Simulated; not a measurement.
# C₁₀H₁₁FOZr: a spread of methods and bases, part 2 of 2

Gaussian basis; the settings change from run to run.

## (6) wB97X-V/def2-SVP

This run has a point charge of 0.50 e beside it.

Input file in.yaml:

```yaml
crystal:
  periodic: [false, false, false]
  atoms:
    - {symbol: O, position_ang: [0.276842, -2.125719, -1.030710]}
    - {symbol: Zr, position_ang: [0.150321, -0.576424, 0.196035]}
    - {symbol: F, position_ang: [0.659457, -1.353799, 1.909386]}
    - {symbol: C, position_ang: [-2.009520, 0.394756, -0.699772]}
    - {symbol: C, position_ang: [-1.809640, 0.992615, 0.570231]}
    - {symbol: C, position_ang: [-1.931149, -0.011950, 1.545172]}
    - {symbol: C, position_ang: [-2.208019, -1.230483, 0.885166]}
    - {symbol: C, position_ang: [-2.275118, -0.972589, -0.495678]}
    - {symbol: C, position_ang: [2.369524, 0.579179, 0.719032]}
    - {symbol: C, position_ang: [2.563615, -0.106379, -0.492609]}
    - {symbol: C, position_ang: [1.743961, 0.498756, -1.474488]}
    - {symbol: C, position_ang: [1.034191, 1.544784, -0.862012]}
    - {symbol: C, position_ang: [1.410934, 1.586879, 0.504137]}
    - {symbol: H, position_ang: [1.064113, -2.417794, -1.487954]}
    - {symbol: H, position_ang: [-1.985130, 0.900948, -1.653692]}
    - {symbol: H, position_ang: [-1.602440, 2.036136, 0.754856]}
    - {symbol: H, position_ang: [-1.789702, 0.111569, 2.608550]}
    - {symbol: H, position_ang: [-2.312482, -2.195743, 1.357638]}
    - {symbol: H, position_ang: [-2.419882, -1.710545, -1.269054]}
    - {symbol: H, position_ang: [2.816783, 0.324742, 1.667559]}
    - {symbol: H, position_ang: [3.220447, -0.950984, -0.641797]}
    - {symbol: H, position_ang: [1.659931, 0.197540, -2.508277]}
    - {symbol: H, position_ang: [0.329624, 2.203234, -1.346942]}
    - {symbol: H, position_ang: [1.043328, 2.281269, 1.245231]}
basis:
  gaussian: {orbitals: def2-SVP, point_charges: [{charge: 0.50, position_ang: [5.789, -0.324, 0.005]}]}
hamiltonian: {xc: {name: wB97X-V}}
output: {forces: true}
```

Started as:

```bash
$ dft run in.yaml --threads 11 --pin off --events-out ev --progress --plain --max-ram 174080MiB --backend cpu
```

The log of the run, cut to the lines that bear on the results:

```text
Functional definition: wB97X-V
  name "wB97X-V"
  cite "Mardirossian & Head-Gordon, Phys. Chem. Chem. Phys. 16, 9904 (2014) doi:10.1039/C3CP54374A"
  cite "Becke, J. Chem. Phys. 107, 8554 (1997) doi:10.1063/1.475007"
  cite "Vydrov & Van Voorhis, J. Chem. Phys. 133, 244103 (2010) doi:10.1063/1.3521275"
[...]
      + integral(e_c_pw_opposite_spin*poly(b97_u_opposite, cos0, cos1)) + vv10(b, c)
2607 factors; integrals over basis functions are off by at most 1.4e-3 eV
648 factors; integrals over basis functions are off by at most 4.5e-6 eV
[...]
mean field -16582.78828279 eV, -609.4062291750 hartree, gradient 7.7e-5 eV, S^2 0.000000; 0 other end points of the search recorded, 0 dependent functions left out
[...]
reference -16582.78827838 eV, -609.4062290130 hartree; 50, 50 occupied and 204, 204 virtual orbitals, 2607 factors
Total energy: -16582.78827838 eV, -609.4062290130 hartree
[...]
Atom 14 at    -1.985130     0.900948    -1.653692 Å, force    -0.035304     0.216850    -0.410566 eV/Å
Atom 15 at    -1.602440     2.036136     0.754856 Å, force     0.041573     0.456548     0.088643 eV/Å
Atom 16 at    -1.789702     0.111569     2.608550 Å, force     0.009910     0.057904     0.453425 eV/Å
Atom 17 at    -2.312482    -2.195743     1.357638 Å, force    -0.073738    -0.401125     0.197818 eV/Å
Atom 18 at    -2.419882    -1.710545    -1.269054 Å, force    -0.107012    -0.305871    -0.317137 eV/Å
Atom 19 at     2.816783     0.324742     1.667559 Å, force     0.152936    -0.084900     0.453175 eV/Å
Atom 20 at     3.220447    -0.950984    -0.641797 Å, force     0.198022    -0.471564    -0.111231 eV/Å
Atom 21 at     1.659931     0.197540    -2.508277 Å, force    -0.024710    -0.107149    -0.440743 eV/Å
Atom 22 at     0.329624     2.203234    -1.346942 Å, force    -0.279510     0.279590    -0.212301 eV/Å
Atom 23 at     1.043328     2.281269     1.245231 Å, force    -0.137383     0.292267     0.314241 eV/Å
Dipole moment:    -0.250216     0.452177    -0.368611 e Å
```

It took 10 s on 11 threads of AMD EPYC 7R13, shared host; peak memory 1.7 GiB.

Largest force 0.642 eV/Å, dipole 3.05 D.

## (7) PBEsol/def2-mTZVPP

Set apart from the defaults: D4 dispersion.

in.yaml, as its differences from that of step 6:

```diff
@@ -28,4 +28,4 @@
 basis:
-  gaussian: {orbitals: def2-SVP, point_charges: [{charge: 0.50, position_ang: [5.789, -0.324, 0.005]}]}
-hamiltonian: {xc: {name: wB97X-V}}
+  gaussian: {orbitals: def2-mTZVPP}
+hamiltonian: {xc: {name: PBEsol}, dispersion: d4}
 output: {forces: true}
```

Started as:

```bash
$ dft run in.yaml --threads 11 --pin off --events-out ev --progress --plain --max-ram 174080MiB --backend cuda --devices 0, --max-vram 75GiB
```

The log of the run, cut to the lines that bear on the results:

```text
Functional definition: PBEsol
  name "PBEsol"
  cite "Perdew et al., Phys. Rev. Lett. 100, 136406 (2008) doi:10.1103/PhysRevLett.100.136406"
  cite "Perdew, Burke & Ernzerhof, Phys. Rev. Lett. 77, 3865 (1996) doi:10.1103/PhysRevLett.77.3865"
  parent pbesol
[...]
3102 factors; their error is unknown
[...]
mean field -16524.11951642 eV, -607.2501917781 hartree, gradient 2.5e-5 eV, S^2 0.000000; 0 other end points of the search recorded, 0 dependent functions left out
[...]
reference -16524.11959887 eV, -607.2501948079 hartree; 50, 50 occupied and 276, 276 virtual orbitals, 3102 factors
Total energy: -16524.41699774 eV, -607.2611240147 hartree
Atom 0 at     0.276842    -2.125719    -1.030710 Å, force    -0.616776    -0.099668     0.139362 eV/Å
Atom 1 at     0.150321    -0.576424     0.196035 Å, force    -0.010666     0.395652    -0.060074 eV/Å
[...]
Atom 14 at    -1.985130     0.900948    -1.653692 Å, force     0.011557     0.187291    -0.351766 eV/Å
Atom 15 at    -1.602440     2.036136     0.754856 Å, force     0.080953     0.389315     0.065784 eV/Å
Atom 16 at    -1.789702     0.111569     2.608550 Å, force     0.055135     0.042356     0.394445 eV/Å
Atom 17 at    -2.312482    -2.195743     1.357638 Å, force    -0.043117    -0.356093     0.176942 eV/Å
Atom 18 at    -2.419882    -1.710545    -1.269054 Å, force    -0.053744    -0.279191    -0.294557 eV/Å
Atom 19 at     2.816783     0.324742     1.667559 Å, force     0.164817    -0.099190     0.358398 eV/Å
Atom 20 at     3.220447    -0.950984    -0.641797 Å, force     0.247354    -0.305424    -0.055199 eV/Å
Atom 21 at     1.659931     0.197540    -2.508277 Å, force    -0.030501    -0.110698    -0.383090 eV/Å
Atom 22 at     0.329624     2.203234    -1.346942 Å, force    -0.265323     0.248101    -0.178709 eV/Å
Atom 23 at     1.043328     2.281269     1.245231 Å, force    -0.138357     0.255812     0.272223 eV/Å
Dipole moment:     0.090119     0.363915    -0.337727 e Å
```

It took 7.5 s on 1 × H100 with 11 threads of AMD EPYC 7R13, shared host; peak host memory 0.93 GiB.

Largest force 0.714 eV/Å, dipole 2.42 D.

## (8) B2PLYP/def2-SVP

in.yaml, as its differences from that of step 7:

```diff
@@ -28,4 +28,4 @@
 basis:
-  gaussian: {orbitals: def2-mTZVPP}
-hamiltonian: {xc: {name: PBEsol}, dispersion: d4}
+  gaussian: {orbitals: def2-SVP}
+hamiltonian: {xc: {name: B2PLYP}}
 output: {forces: true}
```

Started as:

```bash
$ dft run in.yaml --threads 11 --pin off --events-out ev --progress --plain --max-ram 174080MiB --backend cpu
```

The log of the run, cut to the lines that bear on the results:

```text
Functional definition: B2PLYP
  name "B2PLYP"
  cite "Grimme, J. Chem. Phys. 124, 034108 (2006) doi:10.1063/1.2148954"
  cite "Becke, Phys. Rev. A 38, 3098 (1988) doi:10.1103/PhysRevA.38.3098"
  cite "Lee, Yang & Parr, Phys. Rev. B 37, 785 (1988) doi:10.1103/PhysRevB.37.785"
[...]
2607 factors; integrals over basis functions are off by at most 1.4e-3 eV
[...]
mean field -16550.99886299 eV, -608.2379895449 hartree, gradient 4.1e-6 eV, S^2 0.000000; 0 other end points of the search recorded, 0 dependent functions left out
12 core orbitals not correlated: weight in the atoms' cores, before any rotation towards them, 1.000 or more for the frozen orbitals, at most 0.000 for the correlated occupied ones
reference -16550.99911872 eV, -608.2379989428 hartree; 38, 38 occupied and 204, 204 virtual orbitals, 2607 factors
second order -66.86068188 eV of doubles, -0.00000000 eV of singles
[...]
Atom 14 at    -1.985130     0.900948    -1.653692 Å, force    -0.024842     0.153187    -0.284153 eV/Å
Atom 15 at    -1.602440     2.036136     0.754856 Å, force     0.027585     0.312612     0.060540 eV/Å
Atom 16 at    -1.789702     0.111569     2.608550 Å, force     0.008868     0.042202     0.321748 eV/Å
Atom 17 at    -2.312482    -2.195743     1.357638 Å, force    -0.046427    -0.287561     0.139899 eV/Å
Atom 18 at    -2.419882    -1.710545    -1.269054 Å, force    -0.077654    -0.214926    -0.222177 eV/Å
Atom 19 at     2.816783     0.324742     1.667559 Å, force     0.162636    -0.055948     0.273291 eV/Å
Atom 20 at     3.220447    -0.950984    -0.641797 Å, force     0.208818    -0.239223    -0.044647 eV/Å
Atom 21 at     1.659931     0.197540    -2.508277 Å, force     0.004500    -0.064345    -0.318898 eV/Å
Atom 22 at     0.329624     2.203234    -1.346942 Å, force    -0.178158     0.215817    -0.154356 eV/Å
Atom 23 at     1.043328     2.281269     1.245231 Å, force    -0.084081     0.223501     0.215801 eV/Å
Dipole moment:     0.098136     0.411771    -0.379246 e Å
```

Wall time 16 s (11 threads of AMD EPYC 7R13, shared host); peak memory 1.4 GiB.

Largest force 0.346 eV/Å, dipole 2.73 D.

## (9) revPBE/def2-TZVPP

Set apart from the defaults: coordinates scaled by 0.92, D3(BJ) with three-body dispersion.

Input file in.yaml:

```yaml
crystal:
  periodic: [false, false, false]
  atoms:
    - {symbol: O, position_ang: [0.254695, -1.955661, -0.948253]}
    - {symbol: Zr, position_ang: [0.138295, -0.530310, 0.180353]}
    - {symbol: F, position_ang: [0.606701, -1.245495, 1.756636]}
    - {symbol: C, position_ang: [-1.848758, 0.363176, -0.643790]}
    - {symbol: C, position_ang: [-1.664868, 0.913205, 0.524613]}
    - {symbol: C, position_ang: [-1.776657, -0.010994, 1.421558]}
    - {symbol: C, position_ang: [-2.031377, -1.132044, 0.814353]}
    - {symbol: C, position_ang: [-2.093108, -0.894782, -0.456024]}
    - {symbol: C, position_ang: [2.179962, 0.532845, 0.661509]}
    - {symbol: C, position_ang: [2.358526, -0.097868, -0.453200]}
    - {symbol: C, position_ang: [1.604444, 0.458855, -1.356529]}
    - {symbol: C, position_ang: [0.951456, 1.421201, -0.793051]}
    - {symbol: C, position_ang: [1.298059, 1.459928, 0.463806]}
    - {symbol: H, position_ang: [0.978984, -2.224371, -1.368917]}
    - {symbol: H, position_ang: [-1.826319, 0.828872, -1.521397]}
    - {symbol: H, position_ang: [-1.474245, 1.873245, 0.694467]}
    - {symbol: H, position_ang: [-1.646526, 0.102644, 2.399866]}
    - {symbol: H, position_ang: [-2.127484, -2.020084, 1.249027]}
    - {symbol: H, position_ang: [-2.226292, -1.573701, -1.167530]}
    - {symbol: H, position_ang: [2.591441, 0.298763, 1.534154]}
    - {symbol: H, position_ang: [2.962811, -0.874905, -0.590453]}
    - {symbol: H, position_ang: [1.527136, 0.181737, -2.307615]}
    - {symbol: H, position_ang: [0.303254, 2.026976, -1.239187]}
    - {symbol: H, position_ang: [0.959862, 2.098767, 1.145613]}
basis:
  gaussian: {orbitals: def2-TZVPP}
hamiltonian: {xc: {name: revPBE}, dispersion: d3bjatm}
```

Started as:

```bash
$ dft run in.yaml --threads 11 --pin off --events-out ev --progress --plain --max-ram 174080MiB --backend cuda --devices 0, --max-vram 75GiB
```

The log of the run:

```text
Functional definition: revPBE
  name "revPBE"
  cite "Zhang & Yang, Phys. Rev. Lett. 80, 890 (1998) doi:10.1103/PhysRevLett.80.890"
  cite "Perdew, Burke & Ernzerhof, Phys. Rev. Lett. 77, 3865 (1996) doi:10.1103/PhysRevLett.77.3865"
  parameter kappa = 1.245
  parameter beta = 0.06672455060314922
  exchange = pbe_x(kappa = kappa, mu = beta*pi^2/3)
  correlation = pbe_c(beta = beta)
3068 factors; their error is unknown
mean field evaluation 1: about -16545.0477 eV, gradient 1.5e2 eV
mean field evaluation 2: about -16368.4492 eV, gradient 3.1e2 eV
mean field evaluation 4: about -16588.5100 eV, gradient 5.2e1 eV
mean field evaluation 8: about -16593.0497 eV, gradient 6.3e-1 eV
mean field evaluation 16: about -16593.0042 eV, gradient 9.7e-3 eV
mean field -16593.00415111 eV, -609.7816554110 hartree, gradient 2.5e-5 eV, S^2 0.000000; 0 other end points of the search recorded, 0 dependent functions left out
reference -16593.00424579 eV, -609.7816588906 hartree; 50, 50 occupied and 532, 532 virtual orbitals, 3068 factors
Total energy: -16595.18000749 eV, -609.8616166582 hartree
```

Wall time 6.5 s (1 × H100 with 11 threads of AMD EPYC 7R13, shared host); peak host memory 1.2 GiB.

## (10) All runs side by side

```csv
level,charge,multiplicity,geometry,functions,energy (eV),time
PBE-QIDH/def2-SVPD,0,1,relaxed,368,-16563.720,6.5 s
SVWN5/cc-pVTZ-DK,0,1,relaxed,591,-113000.078,7 s
HF/ANO-RCC-VTZP,1,2,relaxed,582,-113090.126,45 s
B97M-V/def2-mTZVP,-1,2,relaxed,299,-16602.299,21 s
wB97X-V/def2-SVP,0,1,"relaxed, point charge",254,-16582.788,10 s
PBEsol/def2-mTZVPP,0,1,relaxed,326,-16524.417,7.5 s
B2PLYP/def2-SVP,0,1,relaxed,254,-16569.052,16 s
revPBE/def2-TZVPP,0,1,scaled,582,-16595.180,6.5 s
```

## (11) What came out

What follows sums up all 2 parts.

```
                                         quantity                      value
                                             runs                          8
                                         quickest  PBE-QIDH/def2-SVPD, 6.5 s
                                          slowest      HF/ANO-RCC-VTZP, 45 s
spread of total energies, same state and geometry                 96475.7 eV
                  dipole, same state and geometry             2.42 to 2.73 D
```

In words: HF/ANO-RCC-VTZP took 7 times as long as PBE-QIDH/def2-SVPD. The jobs differ in tasks and options as well as level. Total energies at one charge and spin differ by 96476 eV between levels, so only differences within one level mean anything. Some of these runs are scalar-relativistic and others not, which shifts the totals of all-electron atoms past neon by eV; core potentials, where a basis has them, take the core out of the total altogether. At the PBE0-D4/def2-TZVP geometry and in the same state, runs without warnings or point charges leave forces up to 0.71 eV/Å (PBEsol/def2-mTZVPP).
